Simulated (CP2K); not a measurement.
# AsH3 (SMILES [AsH3]) at PBE/TZV2P-MOLOPT-PBE-GTH (core potential)

What is the vertical ionisation energy of AsH3 at PBE/TZV2P-MOLOPT-PBE-GTH (core potential)? 

The results are computed with CP2K 2026.2.

**What was measured.**

NIST CCCBDB quotes, for the gas: dipole moment 0.2 D.

The results are compared with them further down.

## Step 1: Starting point

The species is AsH3 (4 atoms), meant as a singlet with charge 0. As SMILES, `[AsH3]`. The shape is that of a PBE0-D4/def2-TZVP optimisation.

Bond lengths: As1–H2 1.522 Å, As1–H3 1.522 Å, As1–H4 1.522 Å. Angles: H2–As1–H3 92.0°, H2–As1–H4 92.0°, H3–As1–H4 92.0°.

## Step 2: The energy at PBE/TZV2P-MOLOPT-PBE-GTH (core potential)

molecule.xyz reads:

```xyz
4

As    -0.215800     0.487600    -0.346000
H      0.349900     0.630300     1.059400
H     -1.068000    -0.705500     0.061100
H      0.933900    -0.412500    -0.774500
```

job.inp reads:

```
&FORCE_EVAL
  METHOD QUICKSTEP
  &DFT
    BASIS_SET_FILE_NAME BASIS_MOLOPT_UZH
    POTENTIAL_FILE_NAME POTENTIAL_UZH
    # Quickstep
    &QS
      METHOD GPW
      EPS_DEFAULT 1.0E-10
    &END QS
    &MGRID
      CUTOFF 400
      REL_CUTOFF 50
      NGRIDS 4
    &END MGRID
    &POISSON
      PERIODIC NONE
      POISSON_SOLVER MULTIPOLE
    &END POISSON
    &SCF
      SCF_GUESS ATOMIC
      EPS_SCF 1.0E-06
      MAX_SCF 30
      &OT
        MINIMIZER DIIS
        PRECONDITIONER FULL_ALL
      &END OT
      &OUTER_SCF
        EPS_SCF 1.0E-06
        MAX_SCF 5
      &END OUTER_SCF
    &END SCF
    # functional
    &XC
      &XC_FUNCTIONAL PBE
      &END XC_FUNCTIONAL
    &END XC
    &PRINT
      &MOMENTS
        PERIODIC F
        REFERENCE COM
        MAX_MOMENT 1
      &END MOMENTS
      &MO_CUBES
        NLUMO 3
        NHOMO -1
        WRITE_CUBE F
      &END MO_CUBES
      &HIRSHFELD OFF
      &END HIRSHFELD
    &END PRINT
  &END DFT
  &SUBSYS
    # vacuum box
    &CELL
      ABC 9 8.3 8.8
      PERIODIC NONE
    &END CELL
    &TOPOLOGY
      COORD_FILE_NAME molecule.xyz
      COORD_FILE_FORMAT XYZ
      &CENTER_COORDINATES
      &END CENTER_COORDINATES
    &END TOPOLOGY
    &KIND As
      BASIS_SET TZV2P-MOLOPT-PBE-GTH-q5
      POTENTIAL GTH-PBE-q5
    &END KIND
    &KIND H
      BASIS_SET TZV2P-MOLOPT-PBE-GTH-q1
      POTENTIAL GTH-PBE-q1
    &END KIND
  &END SUBSYS
&END FORCE_EVAL
&GLOBAL
  PROJECT job
  RUN_TYPE ENERGY
  PRINT_LEVEL MEDIUM
&END GLOBAL
```

Command:

```
$ OMP_NUM_THREADS=1 cp2k.psmp job.inp > job.out
```

The log of the run:

```text
CP2K| version string:                                       CP2K version 2026.2
[...]
 GLOBAL| Method name                                                        CP2K
[...]
 GLOBAL| Run type                                                         ENERGY
[...]
 DFT| Spin restricted Kohn-Sham (RKS) calculation                            RKS
 DFT| Multiplicity                                                             1
[...]
 DFT| Charge                                                                   0
[...]
 FUNCTIONAL| PBE:
 QS| Method:                                                                 GPW
[...]
 QS| Density cutoff [a.u.]:                                                200.0
[...]
 QS| Relative density cutoff [a.u.]:                                        25.0
[...]
                             - Atoms:                                          4
[...]
                             - Spherical basis functions:                     71
[...]
 Number of electrons:                                                          8
[...]
     1 OT DIIS     0.15E+00    0.8     0.19930581        -7.4227725619 -7.42E+00
[...]
    19 OT DIIS     0.15E+00    0.8     0.00000063        -8.0442553809 -5.87E-12
  *** SCF run converged in    19 steps ***
[...]
  Overlap energy of the core charge distribution:               0.00000132742389
  Self energy of the core charge distribution:                -17.76607044841360
  Core Hamiltonian energy:                                      4.47205214270869
  Hartree energy:                                               7.83328607099901
  Exchange-correlation energy:                                 -2.58352447357517
  Total energy:                                                -8.04425538085718
[...]
                     Mulliken Population Analysis
 #  Atom  Element  Kind  Atomic population                           Net charge
       1     As       1          5.004493                             -0.004493
       2     H        2          0.998755                              0.001245
       3     H        2          0.998141                              0.001859
       4     H        2          0.998612                              0.001388
 # Total charge                              8.000000                 -0.000000
[...]
  Dipole moment [Debye]
    X=  0.8358349E-01 Y= -0.2021743E+00 Z=  0.1393976E+00  Total=      0.2594077
[...]
 HOMO - LUMO gap [eV] :    6.649131
 ENERGY| Total FORCE_EVAL ( QS ) energy [hartree]             -8.044255380857177
[...]
```

Run time: 18 s. Hardware: 1 thread of Arm Neoverse V1, shared host; peak memory 0.58 GiB.

## Step 3: The doublet cation at the same level

molecule.inp reads:

```
&GLOBAL
  PROJECT_NAME molecule
  RUN_TYPE ENERGY
  PRINT_LEVEL MEDIUM
&END GLOBAL

&FORCE_EVAL
  METHOD QS
  &DFT
    BASIS_SET_FILE_NAME BASIS_MOLOPT_UZH
    POTENTIAL_FILE_NAME POTENTIAL_UZH
    CHARGE 1
    MULTIPLICITY 2
    UKS T
    &QS
      METHOD GPW
      EPS_DEFAULT 1.0E-10
    &END QS
    &MGRID
      CUTOFF 400
      REL_CUTOFF 50
      NGRIDS 4
    &END MGRID
    &POISSON
      PERIODIC NONE
      POISSON_SOLVER MULTIPOLE
    &END POISSON
    &SCF
      SCF_GUESS ATOMIC
      EPS_SCF 1.0E-06
      MAX_SCF 40
      &OT
        MINIMIZER DIIS
        PRECONDITIONER FULL_ALL
      &END OT
      &OUTER_SCF
        EPS_SCF 1.0E-06
        MAX_SCF 8
      &END OUTER_SCF
    &END SCF
    &XC
      &XC_FUNCTIONAL PBE
      &END XC_FUNCTIONAL
    &END XC
    &PRINT
      &MOMENTS
        PERIODIC F
        REFERENCE COM
        MAX_MOMENT 1
      &END MOMENTS
      &MO_CUBES
        NLUMO 3
        NHOMO -1
        WRITE_CUBE F
      &END MO_CUBES
      &HIRSHFELD OFF
      &END HIRSHFELD
    &END PRINT
  &END DFT
  &SUBSYS
    &CELL
      ABC 9 8.3 8.8
      PERIODIC NONE
    &END CELL
    &COORD
      As     4.351250     4.675200     3.911550
      H      4.916950     4.817900     5.316950
      H      3.499050     3.482100     4.318650
      H      5.500950     3.775100     3.483050
    &END COORD
    &KIND As
      BASIS_SET TZV2P-MOLOPT-PBE-GTH-q5
      POTENTIAL GTH-PBE-q5
    &END KIND
    &KIND H
      BASIS_SET TZV2P-MOLOPT-PBE-GTH-q1
      POTENTIAL GTH-PBE-q1
    &END KIND
  &END SUBSYS
&END FORCE_EVAL
```

Command:

```
$ OMP_NUM_THREADS=1 cp2k.psmp molecule.inp > molecule.out
```

The log of the run:

```text
CP2K| version string:                                       CP2K version 2026.2
[...]
 GLOBAL| Method name                                                        CP2K
[...]
 GLOBAL| Run type                                                         ENERGY
[...]
 DFT| Spin unrestricted (spin-polarized) Kohn-Sham calculation               UKS
 DFT| Multiplicity                                                             2
[...]
 DFT| Charge                                                                   1
[...]
 FUNCTIONAL| PBE:
 QS| Method:                                                                 GPW
[...]
 QS| Density cutoff [a.u.]:                                                200.0
[...]
 QS| Relative density cutoff [a.u.]:                                        25.0
[...]
                             - Atoms:                                          4
[...]
                             - Spherical basis functions:                     71
[...]
 Number of electrons:                                                          4
[...]
     1 OT DIIS     0.15E+00    1.2     0.11600764        -7.0107777496 -7.01E+00
[...]
    20 OT DIIS     0.15E+00    1.3     0.00000077        -7.6635087989 -3.18E-10
  *** SCF run converged in    20 steps ***
[...]
  Overlap energy of the core charge distribution:               0.00000132742389
  Self energy of the core charge distribution:                -17.76607044841360
  Core Hamiltonian energy:                                      4.21676478666758
  Hartree energy:                                               8.19433709044311
  Exchange-correlation energy:                                 -2.30854155498423
  Total energy:                                                -7.66350879886324
[...]
                     Mulliken Population Analysis
 #  Atom  Element  Kind  Atomic population (alpha,beta) Net charge  Spin moment
       1     As       1         2.564078     1.780216     0.655706     0.783861
       2     H        2         0.478880     0.406109     0.115011     0.072771
       3     H        2         0.478394     0.407044     0.114562     0.071350
       4     H        2         0.478648     0.406630     0.114722     0.072018
 # Total charge and spin        4.000000     3.000000     1.000000     1.000000
[...]
  Dipole moment [Debye]
    X=  0.2270391E+00 Y= -0.5222260E+00 Z=  0.3705012E+00  Total=      0.6793658
[...]
 HOMO - LUMO gap [eV] :    2.533005
 ENERGY| Total FORCE_EVAL ( QS ) energy [hartree]             -7.663508798863244
[...]
```

Run time: 29 s. Hardware: 1 thread of Arm Neoverse V1, shared host; peak memory 0.73 GiB.

## Step 4: Outcome

Level: PBE/TZV2P-MOLOPT-PBE-GTH (core potential).

```
                                          quantity        value
                        singlet AsH3: total energy  -8.04426 Eh
                       singlet AsH3: dipole moment       0.26 D
                         singlet AsH3: HOMO energy     -6.72 eV
                         singlet AsH3: LUMO energy     -0.07 eV
                       singlet AsH3: HOMO–LUMO gap      6.65 eV
                      doublet cation: total energy  -7.66351 Eh
doublet cation: HOMO energy (highest over α and β)    -15.79 eV
 doublet cation: LUMO energy (lowest over α and β)    -13.83 eV
                              doublet cation: ⟨S²⟩        0.752
vertical ionisation energy (to the doublet cation)    10.361 eV
```

What this shows: Removing an electron at fixed nuclei costs 10.36 eV (239 kcal/mol). −ε(HOMO) before ionisation, 6.72 eV, is 3.64 eV below this ionisation energy. At PBE/TZV2P-MOLOPT-PBE-GTH: The measured dipole moment is 0.20 D (NIST CCCBDB); the computed value is 0.06 D (30 %) too high.
